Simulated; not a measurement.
# SiAsH3 (triplet): correlated methods under varied settings

Aim: run SiAsH3 (triplet) at one geometry under a spread of methods and options, and see what each costs and gives.

Computed with an electronic-structure code, Gaussian basis. Level: the settings change from run to run.

12 further runs of the same task are left out: 6 that didn't finish, 6 set aside as unsound or not needed. Runs told in other sessions of the task aren't counted.

### 1 The geometry

The geometry is a PBE0/def2-TZVP stationary point (not a proven minimum) of the parent state, kept for this charge and spin. No spin-orbit coupling is included. The filled d shell of As may be among the frozen orbitals whatever the setting's name suggests.

5 atoms, charge 0, spin multiplicity 3.

Atoms are counted from 1 here; the program's logs count them from 0.

Bond lengths: Si1–As2 2.341 Å, Si1–H3 1.526 Å, As2–H4 1.513 Å, As2–H5 1.514 Å. Angles: As2–Si1–H3 89.5°, Si1–As2–H4 102.3°, Si1–As2–H5 100.9°, H4–As2–H5 97.5°.

Coordinates:

```xyz
5
AsH3Si
Si   -0.0425    0.0961    1.7013
As    0.0397   -0.0184   -0.6352
H     0.0268   -1.4266    1.7640
H    -0.9982   -1.0753   -0.9439
H    -0.7910    1.1908   -1.0096
```

### 2 BCCD on UHF/6-31G

Contents of in.yaml:

```yaml
crystal:
  periodic: [false, false, false]
  atoms:
    - {symbol: Si, position_ang: [-0.042523, 0.096063, 1.701345]}
    - {symbol: As, position_ang: [0.039651, -0.018372, -0.635225]}
    - {symbol: H, position_ang: [0.026769, -1.426596, 1.763999]}
    - {symbol: H, position_ang: [-0.998195, -1.075279, -0.943937]}
    - {symbol: H, position_ang: [-0.790994, 1.190790, -1.009616]}
basis:
  gaussian: {orbitals: 6-31G}
magnetization: {spin_polarized: true, initial_magnetization: 2}
correlation: {method: bccd, electrons: outside_noble_gas}
accuracy: high
output: {forces: true}
```

Launch:

```console
$ dft run in.yaml --threads 1 --pin off --events-out ev --progress --plain --max-ram 2393MiB
```

What it wrote, cut to the lines that bear on the results:

```text
Functional definition: HF
  name "HF"
  cite "Fock, Z. Phys. 61, 126 (1930) doi:10.1007/BF01340294"
  parent pbe
[...]
923 factors; integrals over basis functions are off by at most 5.1e-9 eV
[...]
mean field -68691.94892682 eV, -2524.3825619854 hartree, gradient 1.3e-8 eV, S^2 2.011071; 1 other end points of the search recorded, 0 dependent functions left out
determinant -68691.94892682 eV, -2524.3825619854 hartree, with singles and doubles -68695.20406860 eV, -2524.5021862394 hartree
determinant -68689.67336417 eV, -2524.2989366004 hartree, with singles and doubles -68693.29044721 eV, -2524.4318619503 hartree
19 core orbitals not correlated: weight in the atoms' cores, before any rotation towards them, 0.999 or more for the frozen orbitals, at most 0.000 for the correlated occupied ones
reference -68691.94892682 eV, -2524.3825619854 hartree; 7, 5 occupied and 22, 24 virtual orbitals, 923 factors
second order -2.43102198 eV of doubles, -0.00000000 eV of singles
cycle   1  -3.25372416 eV  change    1.4e-3 eV  update   6.5e-3
[...]
cycle  23  -3.25172266 eV  change  -2.5e-10 eV  update  5.5e-10
[...]
Total energy: -68695.20064948 eV, -2524.5020605889 hartree
Atom 0 at    -0.042523     0.096063     1.701345 Å, force    -0.265424    -0.659015     0.587963 eV/Å
Atom 1 at     0.039651    -0.018372    -0.635225 Å, force     1.029987     0.776473    -1.360550 eV/Å
Atom 2 at     0.026769    -1.426596     1.763999 Å, force     0.176631    -0.191192     1.023497 eV/Å
Atom 3 at    -0.998195    -1.075279    -0.943937 Å, force    -0.647491    -0.264103     0.161547 eV/Å
Atom 4 at    -0.790994     1.190790    -1.009616 Å, force    -0.293703     0.337837    -0.412457 eV/Å
Dipole moment:    -0.149888     0.096756     0.032296 e Å
```

It took 7.5 s on 1 thread of Arm Neoverse V2, shared host.

From the report: ⟨S²⟩ of the determinant 2.011 (pure triplet: 2.00); correlation -3.2517 eV; largest double amplitude 0.05.

### 3 CISD/cc-pVDZ

Edit in.yaml of step 2 so:

```diff
@@ -9,6 +9,6 @@
 basis:
-  gaussian: {orbitals: 6-31G}
-magnetization: {spin_polarized: true, initial_magnetization: 2}
-correlation: {method: bccd, electrons: outside_noble_gas}
-accuracy: high
+  gaussian: {orbitals: cc-pVDZ}
+magnetization: {spin_polarized: false, initial_magnetization: 2}
+correlation: {active_space: {ras: {orbitals: [5, 2, 34], electrons: 12, max_holes: 2, max_particles: 2}, fixed_orbitals: true}}
+scf: {lower_state_search: off}
 output: {forces: true}
```

Same command.

What it wrote, cut to the lines that bear on the results:

```text
Functional definition: HF
  name "HF"
  cite "Fock, Z. Phys. 61, 126 (1930) doi:10.1007/BF01340294"
  parent pbe
[...]
644 factors; integrals over basis functions are off by at most 1.3e-3 eV
[...]
mean field -68702.15198582 eV, -2524.7575174878 hartree, gradient 1.5e-6 eV, S^2 2.000000; 0 other end points of the search recorded, 0 dependent functions left out
reference -68702.15198582 eV, -2524.7575174878 hartree; 26, 24 occupied and 34, 36 virtual orbitals, 644 factors
state -68707.65519728 eV, -2524.9597567787 hartree
[...]
Total energy: -68707.65519728 eV, -2524.9597567787 hartree
Atom 0 at    -0.042523     0.096063     1.701345 Å, force    -0.337133    -1.219635    -0.133277 eV/Å
Atom 1 at     0.039651    -0.018372    -0.635225 Å, force     0.699649     0.809817    -1.049808 eV/Å
Atom 2 at     0.026769    -1.426596     1.763999 Å, force     0.157606     0.352129     0.988034 eV/Å
Atom 3 at    -0.998195    -1.075279    -0.943937 Å, force    -0.405815     0.084925     0.375175 eV/Å
Atom 4 at    -0.790994     1.190790    -1.009616 Å, force    -0.114305    -0.027235    -0.180124 eV/Å
Dipole moment:    -0.086963     0.095697     0.009104 e Å
Checks for a lower state left out: starts, cluster_reference, orbital_swaps, neighbouring_geometries, increment
```

It took 5.5 s on 1 thread of Arm Neoverse V2, shared host.

From the report: 253,791 determinants.

### 4 CASSCF(2,3)/6-31G

Edit in.yaml of step 3 so:

```diff
@@ -9,6 +9,4 @@
 basis:
-  gaussian: {orbitals: cc-pVDZ}
+  gaussian: {orbitals: 6-31G}
 magnetization: {spin_polarized: false, initial_magnetization: 2}
-correlation: {active_space: {ras: {orbitals: [5, 2, 34], electrons: 12, max_holes: 2, max_particles: 2}, fixed_orbitals: true}}
-scf: {lower_state_search: off}
-output: {forces: true}
+correlation: {active_space: {window: {electrons: 2, orbitals: 3}}}
```

Same command.

What it wrote:

```text
Functional definition: HF
  name "HF"
  cite "Fock, Z. Phys. 61, 126 (1930) doi:10.1007/BF01340294"
  parent pbe
  exchange = exact_x
  correlation = 0
487 factors; integrals over basis functions are off by at most 3.3e-4 eV
mean field evaluation 1: about -68690.8496 eV, gradient 9.1e0 eV
mean field evaluation 2: about -68690.9385 eV, gradient 9.3e0 eV
mean field evaluation 4: about -68691.7998 eV, gradient 1.8e0 eV
mean field evaluation 8: about -68691.8945 eV, gradient 4.2e-1 eV
mean field -68691.89902185 eV, -2524.3807280117 hartree, gradient 4.3e-6 eV, S^2 2.000000; 0 other end points of the search recorded, 0 dependent functions left out
reference -68691.89902185 eV, -2524.3807280117 hartree; 26, 24 occupied and 22, 24 virtual orbitals, 487 factors
state -68691.89902185 eV, -2524.3807280117 hartree
Total energy: -68691.89902185 eV, -2524.3807280117 hartree
```

Wall time 0.9 s (1 thread of Arm Neoverse V2, shared host).

From the report: 9 determinants; active occupations 1.00, 1.00, 0.00. With so small a space the active step adds no correlation: the energy is the mean field's.

### 5 CCSD(T) on UHF/def2-mTZVP

Edit in.yaml of step 4 so:

```diff
@@ -9,4 +9,5 @@
 basis:
-  gaussian: {orbitals: 6-31G}
-magnetization: {spin_polarized: false, initial_magnetization: 2}
-correlation: {active_space: {window: {electrons: 2, orbitals: 3}}}
+  gaussian: {orbitals: def2-mTZVP}
+magnetization: {spin_polarized: true, initial_magnetization: 2}
+correlation: {method: ccsd_t, electrons: outside_noble_gas}
+accuracy: high
```

Same command.

What it wrote, cut to the lines that bear on the results:

```text
Functional definition: HF
  name "HF"
  cite "Fock, Z. Phys. 61, 126 (1930) doi:10.1007/BF01340294"
  parent pbe
[...]
1196 factors; integrals over basis functions are off by at most 4.8e-9 eV
[...]
mean field -68702.82073806 eV, -2524.7820936792 hartree, gradient 4.5e-8 eV, S^2 2.014205; 1 other end points of the search recorded, 0 dependent functions left out
determinant -68702.82073806 eV, -2524.7820936792 hartree, with singles and doubles -68708.07992584 eV, -2524.9753652652 hartree
determinant -68700.60553305 eV, -2524.7006863966 hartree, with singles and doubles -68706.22747734 eV, -2524.9072890384 hartree
19 core orbitals not correlated: weight in the atoms' cores, before any rotation towards them, 1.000 or more for the frozen orbitals, at most 0.000 for the correlated occupied ones
reference -68702.82073806 eV, -2524.7820936792 hartree; 7, 5 occupied and 41, 43 virtual orbitals, 1196 factors
second order -4.28332627 eV of doubles, -0.00000000 eV of singles
cycle   1  -5.24119755 eV  change   -2.0e-1 eV  update   1.8e-2
[...]
cycle  24  -5.26207167 eV  change   1.5e-10 eV  update  7.4e-10
perturbative correction -0.17779249 eV, -0.0065337533 hartree
Total energy: -68708.26060222 eV, -2524.9820049998 hartree
```

Run time: 7 s. Hardware: 1 thread of Arm Neoverse V2, shared host; peak memory 0.27 GiB.

From the report: ⟨S²⟩ of the determinant 2.014 (pure triplet: 2.00); correlation -5.4399 eV; T1 0.023; largest double amplitude 0.04.

### 6 CCSD/cc-pVDZ

Edit in.yaml of step 5 so:

```diff
@@ -9,5 +9,6 @@
 basis:
-  gaussian: {orbitals: def2-mTZVP}
+  gaussian: {orbitals: cc-pVDZ}
 magnetization: {spin_polarized: true, initial_magnetization: 2}
-correlation: {method: ccsd_t, electrons: outside_noble_gas}
-accuracy: high
+hamiltonian: {xc: {name: PBE0}}
+correlation: {method: ccsd, electrons: outside_noble_gas}
+output: {forces: true}
```

Same command.

What it wrote, cut to the lines that bear on the results:

```text
Functional definition: PBE0
  name "PBE0"
  cite "Adamo & Barone, J. Chem. Phys. 110, 6158 (1999) doi:10.1063/1.478522"
  cite "Perdew, Burke & Ernzerhof, Phys. Rev. Lett. 77, 3865 (1996) doi:10.1103/PhysRevLett.77.3865"
  parent pbe
[...]
644 factors; integrals over basis functions are off by at most 1.3e-3 eV
[...]
mean field -68753.30625579 eV, -2526.6374022355 hartree, gradient 3.6e-6 eV, S^2 2.006694; 0 other end points of the search recorded, 0 dependent functions left out
19 core orbitals not correlated: weight in the atoms' cores, before any rotation towards them, 1.000 or more for the frozen orbitals, at most 0.000 for the correlated occupied ones
reference -68701.75639685 eV, -2524.7429798613 hartree; 7, 5 occupied and 34, 36 virtual orbitals, 644 factors
second order -5.20930209 eV of doubles, -0.20687085 eV of singles
cycle   1  -6.00963275 eV  change   -6.0e-1 eV  update   6.5e-2
[...]
cycle  16  -6.26470527 eV  change   -6.2e-8 eV  update   4.3e-7
[...]
Total energy: -68708.02110212 eV, -2524.9732035335 hartree
Atom 0 at    -0.042523     0.096063     1.701345 Å, force    -0.337445    -1.036303     0.064892 eV/Å
Atom 1 at     0.039651    -0.018372    -0.635225 Å, force     0.815322     0.728986    -1.059274 eV/Å
Atom 2 at     0.026769    -1.426596     1.763999 Å, force     0.177837     0.238608     0.912847 eV/Å
Atom 3 at    -0.998195    -1.075279    -0.943937 Å, force    -0.487653     0.009035     0.306511 eV/Å
Atom 4 at    -0.790994     1.190790    -1.009616 Å, force    -0.168062     0.059675    -0.224976 eV/Å
Dipole moment:    -0.078364     0.083458    -0.048682 e Å
```

It took 8.5 s on 1 thread of Arm Neoverse V2, shared host.

From the report: ⟨S²⟩ of the determinant 2.007 (pure triplet: 2.00); correlation -6.2647 eV; T1 0.016; largest double amplitude 0.04. The orbitals are Kohn-Sham ones, so correlation energy and T1 don't compare with those on Hartree-Fock orbitals.

### 7 HF (UHF)/6-31G

Edit in.yaml of step 6 so:

```diff
@@ -9,6 +9,6 @@
 basis:
-  gaussian: {orbitals: cc-pVDZ}
+  gaussian: {orbitals: 6-31G, fitting: {mean_field: def2-universal-jkfit}}
 magnetization: {spin_polarized: true, initial_magnetization: 2}
-hamiltonian: {xc: {name: PBE0}}
-correlation: {method: ccsd, electrons: outside_noble_gas}
-output: {forces: true}
+hamiltonian: {xc: hf}
+accuracy: high
+output: {forces: true, orbitals: {seedname: orbitals}}
```

Launched as before.

What it wrote, cut to the lines that bear on the results:

```text
Functional definition: HF
  name "HF"
  cite "Fock, Z. Phys. 61, 126 (1930) doi:10.1007/BF01340294"
  parent pbe
[...]
448 factors; integrals over basis functions are off by at most 9.0e-2 eV
[...]
mean field -68691.94532899 eV, -2524.3824297674 hartree, gradient 2.4e-8 eV, S^2 2.011073; 0 other end points of the search recorded, 0 dependent functions left out
[...]
reference -68691.94532899 eV, -2524.3824297674 hartree; 26, 24 occupied and 22, 24 virtual orbitals, 448 factors
Total energy: -68691.94532899 eV, -2524.3824297674 hartree
Atom 0 at    -0.042523     0.096063     1.701345 Å, force    -0.218188    -1.334766     0.072666 eV/Å
Atom 1 at     0.039651    -0.018372    -0.635225 Å, force     0.329422     0.976272    -1.316008 eV/Å
Atom 2 at     0.026769    -1.426596     1.763999 Å, force     0.116475     0.330790     1.163164 eV/Å
Atom 3 at    -0.998195    -1.075279    -0.943937 Å, force    -0.228955     0.134693     0.350355 eV/Å
Atom 4 at    -0.790994     1.190790    -1.009616 Å, force     0.001246    -0.106989    -0.270178 eV/Å
Dipole moment:    -0.156651     0.141918     0.148741 e Å
```

It took 0.54 s on 1 thread of Arm Neoverse V2, shared host.

From the report: ⟨S²⟩ of the determinant 2.011 (pure triplet: 2.00).

### 8 CCSD/cc-pVDZ

Edit in.yaml of step 7 so:

```diff
@@ -9,6 +9,5 @@
 basis:
-  gaussian: {orbitals: 6-31G, fitting: {mean_field: def2-universal-jkfit}}
-magnetization: {spin_polarized: true, initial_magnetization: 2}
-hamiltonian: {xc: hf}
-accuracy: high
-output: {forces: true, orbitals: {seedname: orbitals}}
+  gaussian: {orbitals: cc-pVDZ, fitting: {mean_field: def2-universal-jkfit}}
+magnetization: {spin_polarized: false, initial_magnetization: 2}
+hamiltonian: {xc: {name: PBE0}}
+correlation: {method: ccsd, electrons: valence, diis_vectors: 4}
```

Same command.

What it wrote, cut to the lines that bear on the results:

```text
Functional definition: PBE0
  name "PBE0"
  cite "Adamo & Barone, J. Chem. Phys. 110, 6158 (1999) doi:10.1063/1.478522"
  cite "Perdew, Burke & Ernzerhof, Phys. Rev. Lett. 77, 3865 (1996) doi:10.1103/PhysRevLett.77.3865"
  parent pbe
[...]
448 factors; integrals over basis functions are off by at most 3.8e-1 eV
[...]
mean field -68753.26905402 eV, -2526.6360350956 hartree, gradient 1.1e-6 eV, S^2 2.000000; 0 other end points of the search recorded, 0 dependent functions left out
14 core orbitals not correlated: weight in the atoms' cores, before any rotation towards them, 1.000 or more for the frozen orbitals, at most 0.000 for the correlated occupied ones
reference -68701.66245687 eV, -2524.7395276305 hartree; 12, 10 occupied and 34, 36 virtual orbitals, 448 factors
second order -5.83919900 eV of doubles, -0.35116333 eV of singles
cycle   1  -6.65757274 eV  change   -4.7e-1 eV  update   6.9e-2
[...]
cycle  12  -6.93306742 eV  change   -1.5e-6 eV  update   1.9e-5
Total energy: -68708.59552428 eV, -2524.9943131586 hartree
```

Wall time 3.6 s (1 thread of Arm Neoverse V2, shared host).

From the report: correlation -6.9331 eV; T1 0.015; largest double amplitude 0.04. The orbitals are Kohn-Sham ones, so correlation energy and T1 don't compare with those on Hartree-Fock orbitals.

### 9 CASSCF(14,9)/STO-3G

Edit in.yaml of step 8 so:

```diff
@@ -9,5 +9,6 @@
 basis:
-  gaussian: {orbitals: cc-pVDZ, fitting: {mean_field: def2-universal-jkfit}}
+  gaussian: {orbitals: STO-3G}
 magnetization: {spin_polarized: false, initial_magnetization: 2}
-hamiltonian: {xc: {name: PBE0}}
-correlation: {method: ccsd, electrons: valence, diis_vectors: 4}
+hamiltonian: {pseudopotentials: {relativity: scalar}}
+correlation: {active_space: {window: {electrons: 14, orbitals: 9}}}
+accuracy: high
```

Same command.

What it wrote, cut to the lines that bear on the results:

```text
Functional definition: HF
  name "HF"
  cite "Fock, Z. Phys. 61, 126 (1930) doi:10.1007/BF01340294"
  parent pbe
[...]
450 factors; integrals over basis functions are off by at most 4.6e-9 eV
[...]
mean field -68466.73855563 eV, -2516.1062334973 hartree, gradient 3.2e-8 eV, S^2 2.000000; 0 other end points of the search recorded, 0 dependent functions left out
reference -68466.73855563 eV, -2516.1062334973 hartree; 26, 24 occupied and 4, 6 virtual orbitals, 450 factors
state -68467.26403726 eV, -2516.1255445909 hartree
[...]
Total energy: -68467.26403726 eV, -2516.1255445909 hartree
Relativity: scalar
```

Wall time 6 s (1 thread of Arm Neoverse V2, shared host).

From the report: 1,296 determinants; active occupations 2.00, 2.00, 2.00, 2.00, 2.00, 1.97, 1.00, 1.00, 0.03.

### 10 BCCD on ROHF/STO-3G

Edit in.yaml of step 9 so:

```diff
@@ -11,4 +11,5 @@
 magnetization: {spin_polarized: false, initial_magnetization: 2}
-hamiltonian: {pseudopotentials: {relativity: scalar}}
-correlation: {active_space: {window: {electrons: 14, orbitals: 9}}}
+correlation: {method: bccd, electrons: outside_noble_gas}
 accuracy: high
+scf: {lower_state_search: off}
+output: {forces: true}
```

The command is unchanged.

What it wrote, cut to the lines that bear on the results:

```text
Functional definition: HF
  name "HF"
  cite "Fock, Z. Phys. 61, 126 (1930) doi:10.1007/BF01340294"
  parent pbe
[...]
450 factors; integrals over basis functions are off by at most 1.1e-8 eV
[...]
mean field -67933.77838655 eV, -2496.5203085370 hartree, gradient 2.0e-8 eV, S^2 2.000000; 0 other end points of the search recorded, 0 dependent functions left out
19 core orbitals not correlated: weight in the atoms' cores, before any rotation towards them, 0.995 or more for the frozen orbitals, at most 0.004 for the correlated occupied ones
reference -67933.77838655 eV, -2496.5203085370 hartree; 7, 5 occupied and 4, 6 virtual orbitals, 450 factors
second order -1.40695666 eV of doubles, -0.00841838 eV of singles
cycle   1  -1.88536691 eV  change   -4.7e-1 eV  update   6.6e-2
[...]
cycle  24  -2.17888023 eV  change  -2.3e-10 eV  update   1.0e-9
[...]
Total energy: -67935.95726679 eV, -2496.6003809087 hartree
Atom 0 at    -0.042523     0.096063     1.701345 Å, force    -0.287484    -2.336081    -1.057224 eV/Å
Atom 1 at     0.039651    -0.018372    -0.635225 Å, force     0.264285     1.043306    -0.770163 eV/Å
Atom 2 at     0.026769    -1.426596     1.763999 Å, force     0.048893     1.285772     1.216281 eV/Å
Atom 3 at    -0.998195    -1.075279    -0.943937 Å, force    -0.076466     0.623197     0.547380 eV/Å
Atom 4 at    -0.790994     1.190790    -1.009616 Å, force     0.050772    -0.616194     0.063727 eV/Å
Dipole moment:    -0.191118     0.206218     0.301148 e Å
Checks for a lower state left out: starts, cluster_reference, orbital_swaps, neighbouring_geometries, increment
```

It took 0.84 s on 1 thread of Arm Neoverse V2, shared host.

From the report: correlation -2.1789 eV; largest double amplitude 0.06.

### 11 The runs in one table

Where basis and cores are those of an earlier UCCSDT(Q)/cc-pVDZ run (-68708.4207 eV), and the records show the same count of frozen orbitals and kind of state, the miss against it is given; a blank cell means that this couldn't be shown.

| level | correlated | functions | energy (eV) | from UCCSDT(Q) (meV) | time |
| --- | --- | --- | --- | --- | --- |
| BCCD on UHF/6-31G | outside noble gas | 48 | -68695.2006 |  | 7.5 s |
| CISD/cc-pVDZ | outside noble gas | 60 | -68707.6552 | 765.5 | 5.5 s |
| CASSCF(2,3)/6-31G |  | 48 | -68691.8990 |  | 0.9 s |
| CCSD(T) on UHF/def2-mTZVP | outside noble gas | 67 | -68708.2606 |  | 7 s |
| CCSD/cc-pVDZ (on PBE0 orbitals) | outside noble gas | 60 | -68708.0211 | 399.6 | 8.5 s |
| HF (UHF)/6-31G |  | 48 | -68691.9453 |  | 0.54 s |
| CCSD/cc-pVDZ (on PBE0 orbitals) | valence | 60 | -68708.5955 |  | 3.6 s |
| CASSCF(14,9)/STO-3G (relativity set) |  | 30 | -68467.2640 |  | 6 s |
| BCCD on ROHF/STO-3G | outside noble gas | 30 | -67935.9573 |  | 0.84 s |

### 12 What came out

```
quantity                                   value
    runs                                       9
quickest                  HF (UHF)/6-31G, 0.54 s
 slowest  CCSD/cc-pVDZ (on PBE0 orbitals), 8.5 s
```

Total energies in different bases, with other cores or another treatment of relativity can't be set against each other. «valence» and «outside noble gas» are the program's key words; the logs give how many orbitals each freezes, and for Ga to Kr the 3d shell needn't follow the word's plain sense. CCSD/cc-pVDZ (on PBE0 orbitals) took 16 times as long as HF (UHF)/6-31G; the jobs differ in more than the method. Among the correlated runs with a miss given, it spans +400 to +766 meV. Cores frozen from Kohn-Sham orbitals shift the total energy.
